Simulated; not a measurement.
# LiBr5: what a guessed cell relaxes into, part 2 of 4

Aim: relax a trial structure of LiBr5 and see where it ends.

DFT PBE, scalar-relativistic, plane waves, PAW.

### 3 Full relaxation

File input.yaml:

```yaml
crystal:
  lattice:
    - [6.41206207, 0.0, 0.0]
    - [-3.20603103, 5.55300864, 0.0]
    - [0.0, 0.0, 5.27746803]
  atoms:
    - { symbol: Li, position: [0.0, 0.0, 0.0] }
    - { symbol: Br, position: [0.33333333, 0.66666667, 0.0] }
    - { symbol: Br, position: [0.66666667, 0.33333333, 0.0] }
    - { symbol: Br, position: [0.5, 0.0, 0.5] }
    - { symbol: Br, position: [0.5, 0.5, 0.5] }
    - { symbol: Br, position: [0.0, 0.5, 0.5] }
basis:
  ecutwfc: 420
kpoints:
  mp_grid: { grid: [6, 6, 8] }
hamiltonian:
  xc: pbe
scf:
  occupations: { method: gaussian, width: 0.1 }
output:
  forces: true
  stress: true
  eigenvalues: true
  write_density: true
  write_potential: true
  elf: true
  volumetric_format: npy
relax:
  adjacent_minimum: "off"
  f_tol: 0.01
  max_steps: 80
  cell: { stress_tol: 0.05 }
```

On the command line:

```sh
> dft run input.yaml --threads 1 --pin off --max-ram 2048MiB --backend cpu --events-out ev --progress --plain --runs-dir out
```

Output:

```text
Warning: RAYON_NUM_THREADS=1 ignored (pool sized by the plan → 1); use --threads N
Engine: dft, aarch64-unknown-linux-gnu
[... 4 set-up lines as earlier in the session ...]
  parameter kappa = 0.804
  parameter beta = 0.06672455060314922
  exchange = pbe_x(kappa = kappa, mu = beta*pi^2/3)
  correlation = pbe_c(beta = beta)
Crystal: 6 atoms, lattice volume = 187.911 Å³
Basis set: ecut = 420 eV, 3713 PW (Γ), exchange–correlation on 90×90×72 points (8 copies of the dense FFT grid, shifted against one another)
Bands: 25, of which v1, the nominal top of the filled ones, is band 19 counted from 1 (18 counted from 0)
[... 2 set-up lines as earlier in the session ...]
k-points: 35 of 288
Non-local potential: Li, projectors of the file, l = 0: 3, l = 1: 2, l = 2: 1
Non-local potential: Br, projectors of the file, l = 0: 2, l = 1: 2, l = 2: 2
PAW form: soft (Blöchl's): semilocal exchange-correlation on the pseudo side does not see the compensation charge
PAW one-centre angular grid: Li, 110 points (default); XC on 64 Gauss nodes
PAW one-centre angular grid: Br, 110 points (default); XC on 64 Gauss nodes
Initial density: superposition of atomic densities (neutral atoms: chi_scale 0, normalization atom), corrected by the library's trained network
Initial wavefunctions: pseudopotential atomic-orbital guess
Functional: x = pbe(κ = 0.804, μ = 0.2195149727645171), c = pbe(β = 0.06672455060314922)
SCF iter   1: F=—  HF=-14119.708222 eV  |F-HF|=—  |Δ(HF+E_count)|=         —  Δρ=3.17e-3  dr2=1.67e-2  ethr=1.77e-3  ⟨swp⟩=9.9  Hψ=4954  notcnv=0
preconditioner: auto → LDOS  [metal: Δε(μ)=0.010 eV  Ē_g=8.821 eV  σ=0.100 eV  W_gap=0.05  n_scr=26 (ndim 8)  ℏωp=16.3 eV  f_vac=0.133  D(μ)=10.70/eV (n_scr^D=94)  β→1.0]
SCF iter   2: F=—  HF=-14119.706417 eV  |F-HF|=—  |Δ(HF+E_count)|=   1.81e-3  Δρ=1.78e-3  dr2=4.24e-3  ethr=4.39e-5  ⟨swp⟩=2.3  Hψ=1992  notcnv=0  defer=8
SCF iter   3: F=—  HF=-14119.705456 eV  |F-HF|=—  |Δ(HF+E_count)|=   9.60e-4  Δρ=3.29e-4  dr2=5.51e-4  ethr=1.12e-5  ⟨swp⟩=2.6  Hψ=1372  notcnv=0  defer=8
SCF iter   4: F=—  HF=-14119.705453 eV  |F-HF|=—  |Δ(HF+E_count)|=   3.46e-6  Δρ=1.67e-4  dr2=8.96e-5  ethr=1.45e-6  ⟨swp⟩=1.1  Hψ=899  notcnv=0  defer=8
SCF iter   5: F=—  HF=-14119.705382 eV  |F-HF|=—  |Δ(HF+E_count)|=   7.08e-5  Δρ=8.36e-5  dr2=4.21e-5  ethr=2.36e-7  ⟨swp⟩=1.5  Hψ=884  notcnv=0  defer=8
SCF iter   6: F=—  HF=-14119.705376 eV  |F-HF|=—  |Δ(HF+E_count)|=   5.56e-6  Δρ=1.30e-5  dr2=4.62e-7  ethr=1.11e-7  ⟨swp⟩=1.1  Hψ=871  notcnv=0  defer=8
SCF iter   7: F=-14119.705377 eV  HF=-14119.705377 eV  |F-HF|=2.57e-8  |Δ(HF+E_count)|=   7.70e-8  Δρ=3.84e-6  dr2=4.67e-8  ethr=2.63e-10  ⟨swp⟩=11.6  Hψ=7060  notcnv=0
SCF 1 converged in 7 iterations: F = -14119.705377 eV  dr2 = 4.67e-8
relax step   1: F+E_penalty+E_count = -14119.70537655 eV  Δ(F+E_penalty+E_count) = +0.000e0 eV  max|allowed force component| = 6.322e-17 eV/Å  Δτ_max = 0.0000 Å  P = +0.409 GPa  Ω = 187.911 Å³  (7 SCF iters, dr2 threshold 1.00e-7 eV, accepted)
[... from here on, the SCF cycles and remarks between the steps are left out ...]
relax step   2: F+E_penalty+E_count = -14119.79838714 eV  Δ(F+E_penalty+E_count) = -9.301e-2 eV  max|allowed force component| = 3.527e-17 eV/Å  Δτ_max = 0.0000 Å  P = -0.051 GPa  Ω = 189.625 Å³  energy of the carried Pulay correction = -9.505e-5 eV  (8 SCF iters, dr2 threshold 6.00e-7 eV, accepted)
relax step   3: F+E_penalty+E_count = -14119.95390478 eV  Δ(F+E_penalty+E_count) = -1.555e-1 eV  max|allowed force component| = 7.247e-17 eV/Å  Δτ_max = 0.0000 Å  P = -0.254 GPa  Ω = 188.164 Å³  energy of the carried Pulay correction = -3.491e-5 eV  (8 SCF iters, dr2 threshold 6.00e-7 eV, accepted)
relax step   4: F+E_penalty+E_count = -14120.17679149 eV  Δ(F+E_penalty+E_count) = -2.229e-1 eV  max|allowed force component| = 1.187e-16 eV/Å  Δτ_max = 0.0000 Å  P = -0.076 GPa  Ω = 184.526 Å³  energy of the carried Pulay correction = +1.302e-4 eV  (7 SCF iters, dr2 threshold 6.00e-7 eV, accepted)
relax step   5: F+E_penalty+E_count = -14120.44922298 eV  Δ(F+E_penalty+E_count) = -2.724e-1 eV  max|allowed force component| = 6.322e-17 eV/Å  Δτ_max = 0.0000 Å  P = +0.323 GPa  Ω = 180.945 Å³  energy of the carried Pulay correction = +2.960e-4 eV  (7 SCF iters, dr2 threshold 6.00e-7 eV, accepted)
relax step   6: F+E_penalty+E_count = -14120.83625635 eV  Δ(F+E_penalty+E_count) = -3.870e-1 eV  max|allowed force component| = 1.045e-16 eV/Å  Δτ_max = 0.0000 Å  P = +0.594 GPa  Ω = 178.391 Å³  energy of the carried Pulay correction = +4.113e-4 eV  (7 SCF iters, dr2 threshold 6.00e-7 eV, accepted)
relax step   7: F+E_penalty+E_count = -14121.11864992 eV  Δ(F+E_penalty+E_count) = -2.824e-1 eV  max|allowed force component| = 6.785e-17 eV/Å  Δτ_max = 0.0000 Å  P = +1.495 GPa  Ω = 175.669 Å³  energy of the carried Pulay correction = +5.370e-4 eV  (5 SCF iters, dr2 threshold 6.00e-7 eV, accepted)
relax step   8: F+E_penalty+E_count = -14121.23102626 eV  Δ(F+E_penalty+E_count) = -1.124e-1 eV  max|allowed force component| = 7.401e-17 eV/Å  Δτ_max = 0.0000 Å  P = +0.116 GPa  Ω = 185.230 Å³  energy of the carried Pulay correction = +2.430e-5 eV  (5 SCF iters, dr2 threshold 6.00e-7 eV, accepted)
relax step   9: F+E_penalty+E_count = -14121.25800414 eV  Δ(F+E_penalty+E_count) = -2.698e-2 eV  max|allowed force component| = 3.300e-16 eV/Å  Δτ_max = 0.0000 Å  P = +0.197 GPa  Ω = 186.752 Å³  energy of the carried Pulay correction = -6.551e-5 eV  (5 SCF iters, dr2 threshold 6.00e-7 eV, accepted)
relax step  10: F+E_penalty+E_count = -14121.25899447 eV  Δ(F+E_penalty+E_count) = -9.903e-4 eV  max|allowed force component| = 1.516e-16 eV/Å  Δτ_max = 0.0000 Å  P = -0.019 GPa  Ω = 187.846 Å³  energy of the carried Pulay correction = -1.197e-4 eV  (4 SCF iters, dr2 threshold 2.35e-7 eV, accepted)
relax step  11: F+E_penalty+E_count = -14121.41821900 eV  Δ(F+E_penalty+E_count) = -1.592e-1 eV  max|allowed force component| = 1.520e-16 eV/Å  Δτ_max = 0.0000 Å  P = +0.860 GPa  Ω = 187.846 Å³  stress off target by 2.47e0 GPa  SCF on the basis re-selected at this cell (its energy is not comparable with the rows above)  (6 SCF iters)
relax step  12: F+E_penalty+E_count = -14121.50625618 eV  Δ(F+E_penalty+E_count) = -8.804e-2 eV  max|allowed force component| = 1.480e-16 eV/Å  Δτ_max = 0.0000 Å  P = +0.544 GPa  Ω = 194.982 Å³  energy of the carried Pulay correction = -3.162e-4 eV  (6 SCF iters, dr2 threshold 6.00e-7 eV, accepted)
relax step  13: F+E_penalty+E_count = -14121.56259840 eV  Δ(F+E_penalty+E_count) = -5.634e-2 eV  max|allowed force component| = 1.604e-16 eV/Å  Δτ_max = 0.0000 Å  P = +0.360 GPa  Ω = 201.766 Å³  energy of the carried Pulay correction = -6.029e-4 eV  (6 SCF iters, dr2 threshold 6.00e-7 eV, accepted)
relax step  14: F+E_penalty+E_count = -14121.59918579 eV  Δ(F+E_penalty+E_count) = -3.659e-2 eV  max|allowed force component| = 2.363e-16 eV/Å  Δτ_max = 0.0000 Å  P = +0.211 GPa  Ω = 208.820 Å³  energy of the carried Pulay correction = -8.889e-4 eV  (6 SCF iters, dr2 threshold 6.00e-7 eV, accepted)
relax step  15: F+E_penalty+E_count = -14121.61943606 eV  Δ(F+E_penalty+E_count) = -2.025e-2 eV  max|allowed force component| = 1.326e-16 eV/Å  Δτ_max = 0.0000 Å  P = +0.098 GPa  Ω = 215.801 Å³  energy of the carried Pulay correction = -1.160e-3 eV  (6 SCF iters, dr2 threshold 6.00e-7 eV, accepted)
relax step  16: F+E_penalty+E_count = -14121.62526207 eV  Δ(F+E_penalty+E_count) = -5.826e-3 eV  max|allowed force component| = 1.650e-16 eV/Å  Δτ_max = 0.0000 Å  P = -0.000 GPa  Ω = 221.955 Å³  energy of the carried Pulay correction = -1.388e-3 eV  (5 SCF iters, dr2 threshold 2.28e-7 eV, accepted)
relax step  17: F+E_penalty+E_count = -14121.63796109 eV  Δ(F+E_penalty+E_count) = -1.270e-2 eV  max|allowed force component| = 1.079e-16 eV/Å  Δτ_max = 0.0000 Å  P = +0.100 GPa  Ω = 221.955 Å³  stress off target by 2.73e-1 GPa  SCF on the basis re-selected at this cell (its energy is not comparable with the rows above)  (5 SCF iters)
relax step  18: F+E_penalty+E_count = -14121.64567514 eV  Δ(F+E_penalty+E_count) = -7.714e-3 eV  max|allowed force component| = 1.542e-17 eV/Å  Δτ_max = 0.0000 Å  P = +0.065 GPa  Ω = 227.758 Å³  energy of the carried Pulay correction = -2.503e-4 eV  (5 SCF iters, dr2 threshold 1.86e-7 eV, accepted)
relax step  19: F+E_penalty+E_count = -14121.65102142 eV  Δ(F+E_penalty+E_count) = -5.346e-3 eV  max|allowed force component| = 1.264e-16 eV/Å  Δτ_max = 0.0000 Å  P = +0.031 GPa  Ω = 234.675 Å³  energy of the carried Pulay correction = -5.860e-4 eV  (6 SCF iters, dr2 threshold 7.74e-8 eV, accepted)
relax step  20: F+E_penalty+E_count = -14121.65232733 eV  Δ(F+E_penalty+E_count) = -1.306e-3 eV  max|allowed force component| = 1.110e-16 eV/Å  Δτ_max = 0.0000 Å  P = +0.024 GPa  Ω = 237.540 Å³  energy of the carried Pulay correction = -7.372e-4 eV  (5 SCF iters, dr2 threshold 2.27e-8 eV, accepted)
relax step  21: F+E_penalty+E_count = -14121.65349558 eV  Δ(F+E_penalty+E_count) = -1.168e-3 eV  max|allowed force component| = 3.300e-16 eV/Å  Δτ_max = 0.0000 Å  P = -0.001 GPa  Ω = 244.373 Å³  energy of the carried Pulay correction = -1.129e-3 eV  (7 SCF iters, dr2 threshold 1.14e-8 eV, accepted)
relax step  22: F+E_penalty+E_count = -14121.65346905 eV  Δ(F+E_penalty+E_count) = +2.653e-5 eV  max|allowed force component| = 9.507e-17 eV/Å  Δτ_max = 0.0000 Å  P = +0.001 GPa  Ω = 245.020 Å³  energy of the carried Pulay correction = -1.168e-3 eV  (5 SCF iters, accepted)
relax step  23: F+E_penalty+E_count = -14121.65470067 eV  Δ(F+E_penalty+E_count) = -1.232e-3 eV  max|allowed force component| = 1.604e-16 eV/Å  Δτ_max = 0.0000 Å  P = +0.004 GPa  Ω = 245.020 Å³  stress off target by 1.87e-2 GPa  SCF on the basis re-selected at this cell (its energy is not comparable with the rows above)  (6 SCF iters)
basis re-selected at this cell: Δ(F+E_penalty+E_count) = -1.232e-3 eV, ΔP = +0.003 GPa vs the last step (what re-selecting the basis moved, of the pressure what is left beyond the Pulay correction that the steps carried, after the strain that the cell walked since its last selection, with what the two solves' SCF thresholds leave and, on support functions, any second-order correction that the steps lacked; it is no measure of the basis error at this ecutwfc). The dense FFT grid was sized anew with the basis: this SCF ran on 40×40×64 points, the steps before it on 40×40×60, so part of this shift can come from that change (see relax.cell in the input reference). This SCF's stress stands 1.87e-2 GPa from its target on what of the cell is left free (relax.cell.stress_tol is 5.00e-2 GPa) and its largest allowed force component is 1.60e-16 eV/Å (relax.f_tol is 1.00e-2 eV/Å): within both
WARN: The input density's exchange-correlation potential varies sharply where the density is thin. Do not read a vacuum level from v_tot or v_xc, or from such a field of the output density. On a cell that repeats whose density bears no net charge and no dipole along the vacuum's axis use v_es (v_loc + v_h of the components); under efield.dipole_correction with no amplitude use v_es + v_field, which holds any external_charges[].barrier, or the levels of the report's work_function block, which leave it out; under a non-zero efield.amplitude the vacuum is tilted and has no level; on a cell that repeats and bears such a dipole with no correction it is tilted too, and efield.dipole_correction with no amplitude gives each side of its ramp a level where efield: is served; in a cell that repeats whose density bears a net charge (total_charge, or a fill off its count) it is curved and has none; of a slab under crystal.periodic whose density bears no net charge use v_es, which has a level on each side, short of where the two are joined; of another it falls or rises all the way out and has none; of a slab beside external_charges read slab_vacuum_level instead, which it has where they leave it neutral. The grid or the basis barely resolves most such structure, and the values can differ between equally converged runs; as a rule a tighter scf.convergence.dr2_threshold does not remove it. Where the density itself ripples (under the LDA too) a higher basis.ecutwfc lessens it. The files hold the spikes' plane waves up to the density's cutoff. Files: v_tot and the like, and their columns of v_z.tsv (output.write_potential); v_xc and the like, and their columns of v_comp_z.tsv (output.write_potential_components); where files of the output density stand in their place, no point of their own thin density is over the threshold below, and this is of outcome.potential() and, of a run that writes arrays (npy), the arrays of these names. Measured: with its Gaussian average of σ = 0.25 Å subtracted twice, the exchange-correlation potential is over 0.1 eV at 324 of the grid points where the equally averaged density (valence and model cores) is under 1e-3 e/Å³, and 1.74 eV at the most among them, at an averaged density of 7.4e-4 e/Å³. See output.write_potential in the manual, Limitations
SCF converged after 6 iterations
Free energy (F): -14121.654701 eV
Harris-Foulkes:  -14121.654701 eV  (|F-HF|=2.91e-11)
Internal energy: -14121.645584 eV  (E = F + TS)
E sigma→0 (E₀):  -14121.650142 eV
Entropy (-TS):   -0.009117 eV (-1.520 meV/atom)
Fermi energy:    0.251385 eV
--- Per-component energies (eV) ---
  E_band       = -289.960180
  E_kinetic    = 678.195083
  E_local      = -1754.014865  (includes V_loc(G=0)·N_el)
  E_nonlocal   = 318.011710
  E_hartree    = 530.710233
  E_xc         = -1324.644650
  E_vxc        = -520.960169  (∫ρ·V_xc dr)
  E_paw        = -11255.959705  (= ΣΔE_a)
  E_vpaw       = -72.612576  (= ΣTr[D̂ρ^β])
  E_aug_tail   = 0.000014  (compensation charges beyond the density's cutoff)
  E_ewald      = -1313.943404
  E_smearing   = -0.009117  (= −TS)
  E_closure    = 0.000000  (closes the sum)
  Σ components = -14121.654701   (vs F -14121.654701, Δ=0.00e0)
--- Forces (eV/Å), atoms counted from 1 ---
  atom   1  Li    -0.00000000    -0.00000000     0.00000000
  atom   2  Br    -0.00000000    -0.00000000    -0.00000000
  atom   3  Br     0.00000000     0.00000000     0.00000000
  atom   4  Br     0.00000000     0.00000000     0.00000000
  atom   5  Br     0.00000000     0.00000000     0.00000000
  atom   6  Br     0.00000000    -0.00000000     0.00000000
  max |Σ_I F_I| component: 3.70e-17 eV/Å
--- Stress (GPa, compression-positive) ---
       -0.003447       0.000000       0.000000
        0.000000      -0.003447      -0.000000
        0.000000      -0.000000       0.018743
  P = ⅓ Tr σ = 0.0039 GPa (0.039 kbar)
--- Band table (eV; the first three rows and the last of 35) ---
  k-point 0: bands = ["-46.6019", "-16.3224", "-13.7734", "-13.6909", "-13.6909", "-12.6737", "-6.8343", "-4.3230", "-4.3230", "-3.5460", "-2.4038", "-2.4038", "-1.5651", "-1.0915", "-1.0915", "-0.4654", "-0.4654", "-0.2723", "1.1037", "2.0641", "2.0641", "3.7124", "5.3782", "6.3488", "6.4862"]
  k-point 1: bands = ["-46.6019", "-16.3224", "-13.7734", "-13.6909", "-13.6909", "-12.6737", "-6.8343", "-4.3230", "-4.3230", "-3.5419", "-2.4042", "-2.4042", "-1.5757", "-1.0907", "-1.0907", "-0.4655", "-0.4655", "-0.2717", "1.1037", "2.0641", "2.0641", "3.7567", "5.2875", "6.3193", "6.6483"]
  k-point 2: bands = ["-46.6019", "-16.3224", "-13.7735", "-13.6909", "-13.6909", "-12.6737", "-6.8344", "-4.3230", "-4.3230", "-3.5319", "-2.4052", "-2.4052", "-1.6012", "-1.0889", "-1.0889", "-0.4657", "-0.4657", "-0.2704", "1.1037", "2.0641", "2.0641", "3.8774", "5.0825", "6.3324", "6.9611"]
  k-point 34: bands = ["-46.6019", "-15.2770", "-15.2770", "-13.7866", "-13.2650", "-13.2650", "-4.0612", "-4.0612", "-3.4486", "-3.0619", "-2.5015", "-2.5015", "-1.3759", "-1.3759", "-1.1918", "-0.9878", "-0.9878", "-0.8674", "-0.8674", "0.1162", "0.6803", "5.0293", "5.3846", "7.4743", "7.4743"]
--- Relaxed structure (20 steps of the walk, 20 accepted, 3 SCFs on fresh bases) ---
  F+E_penalty+E_count = -14121.65470067 eV   max|allowed force component| = 1.604e-16 eV/Å   (the final SCF, on the basis selected at the relaxed cell)
  cell:  # Å, volume = 245.0195 Å³
    - [5.536696321547873, -2.492656143591197e-9, 1.7257204021395187e-32]
    - [-2.768348158615233, 4.794919668746641, 6.25433592857897e-33]
    - [1.4203596531573672e-32, 1.4144445687090283e-32, 9.22929762419266]
  atoms:
    - { symbol: Li, position: [-1.0287431062985136e-33, -1.2915670278545803e-33, -5.271098971615262e-82] }
    - { symbol: Br, position: [0.33333333333333337, 0.6666666666666667, 0.0] }
    - { symbol: Br, position: [0.6666666666666666, 0.33333333333333337, 1.7105694144590052e-49] }
    - { symbol: Br, position: [0.5, -1.4749408409649763e-33, 0.5000000000000001] }
    - { symbol: Br, position: [0.5, 0.5000000000000001, 0.5000000000000001] }
    - { symbol: Br, position: [2.775557561562891e-17, 0.5, 0.5000000000000001] }
```

Run time: 3.5 min. Hardware: 1 thread of Arm Neoverse V2, shared host; peak memory 0.52 GiB.

Relaxation path:

```
step  E - E(step 1) (eV/cell)  largest force component (eV/Å)  pressure (GPa)  volume (Å³)
   1                   0.0000                          0.0000            0.41       187.91
   2                  -0.0930                          0.0000           -0.05       189.62
   3                  -0.2485                          0.0000           -0.25       188.16
   4                  -0.4714                          0.0000           -0.08       184.53
   5                  -0.7438                          0.0000            0.32       180.95
   6                  -1.1309                          0.0000            0.59       178.39
   7                  -1.4133                          0.0000            1.49       175.67
   8                  -1.5256                          0.0000            0.12       185.23
   9                  -1.5526                          0.0000            0.20       186.75
  10                  -1.5536                          0.0000           -0.02       187.85
  11                  -1.7128                          0.0000            0.86       187.85
  12                  -1.8009                          0.0000            0.54       194.98
  13                  -1.8572                          0.0000            0.36       201.77
  14                  -1.8938                          0.0000            0.21       208.82
  15                  -1.9141                          0.0000            0.10       215.80
  16                  -1.9199                          0.0000            0.00       221.96
  17                  -1.9326                          0.0000            0.10       221.96
  18                  -1.9403                          0.0000            0.07       227.76
  19                  -1.9456                          0.0000            0.03       234.67
  20                  -1.9469                          0.0000            0.02       237.54
  21                  -1.9481                          0.0000            0.00       244.37
  22                  -1.9481                          0.0000            0.00       245.02
  23                  -1.9493                          0.0000            0.00       245.02
```

Step 1 is the start. Steps 11, 17, 23 each repeat the geometry before them on a plane-wave basis chosen anew, so the energy can jump there without any move.

|  | before | after | change |
| --- | --- | --- | --- |
| a (Å) | 6.412 | 5.537 | -13.7 % |
| b (Å) | 6.412 | 5.537 | -13.7 % |
| c (Å) | 5.277 | 9.229 | +74.9 % |
| volume (Å³/atom) | 31.32 | 40.84 | +30.4 % |
| shortest distance (Å) | 3.206 | 2.768 | -13.7 % |
| space group (0.01 Å) | P6/mmm | P6/mmm | same |

The run keeps the 24 symmetry operations of the start, so it could not have lowered the symmetry.

Density in a lattice plane of the grid's cell (edges 5.54 and 5.54 Å, at 0.000 of the third edge), which holds Li and Br.

Ten even steps from ' ' (0.03 e/Å³) to '@' (9.41 e/Å³):
```
++::                                        ::++
                                              ..
                                                
                ........                        
              ..      ....                      
            ..        ..                        
          ..        ....                        
          ..      ....                          
          ........                              
            ..                      ..          
                                ........        
                            ....      ..        
                          ....        ..        
                          ..        ..          
                        ....      ..            
                          ........              
                                                
  ..                                            
++++::                                        ::
@@**..                                      ..**
```
Columns run along the first of these edges and rows up along the second, over one cell in 24 and 20 even steps from the bottom left corner. Atoms in the plane (fractional): Li at (1.00, 1.00), Br at (0.33, 0.67), Br at (0.67, 0.33).

ELF in the same plane.

Values, 12 rows by 12 columns:
```
0.84 0.08 0.13 0.35 0.48 0.56 0.56 0.48 0.34 0.11 0.04 0.87
0.02 0.13 0.54 0.77 0.84 0.82 0.85 0.77 0.54 0.11 0.01 0.04
0.11 0.35 0.77 0.86 0.26 0.26 0.86 0.77 0.35 0.10 0.11 0.11
0.12 0.48 0.84 0.26 0.02 0.30 0.84 0.48 0.14 0.35 0.54 0.34
0.12 0.56 0.82 0.26 0.30 0.79 0.56 0.16 0.48 0.77 0.77 0.48
0.13 0.56 0.85 0.86 0.84 0.56 0.13 0.56 0.84 0.86 0.85 0.56
0.12 0.48 0.77 0.77 0.48 0.16 0.56 0.79 0.30 0.26 0.82 0.56
0.12 0.34 0.54 0.35 0.14 0.48 0.84 0.30 0.02 0.26 0.84 0.48
0.11 0.11 0.11 0.10 0.35 0.77 0.86 0.26 0.26 0.86 0.77 0.35
0.02 0.04 0.01 0.11 0.54 0.77 0.85 0.82 0.84 0.77 0.54 0.13
0.84 0.87 0.04 0.11 0.34 0.48 0.56 0.56 0.48 0.35 0.13 0.08
1.00 0.84 0.02 0.11 0.12 0.12 0.13 0.12 0.12 0.11 0.02 0.84
```
Columns run along the first of these edges and rows up along the second, over one cell in 12 and 12 even steps from the bottom left corner. Atoms in the plane (fractional): Li at (1.00, 1.00), Br at (0.33, 0.67), Br at (0.67, 0.33).

Both are smooth fields of the valence electrons: close to the nuclei they are not physical.

The highest ELF values outside the cores: 0.93 beside Br, off the lines to its neighbours, 0.9 Å from Br.

[end of part 2 of 4]
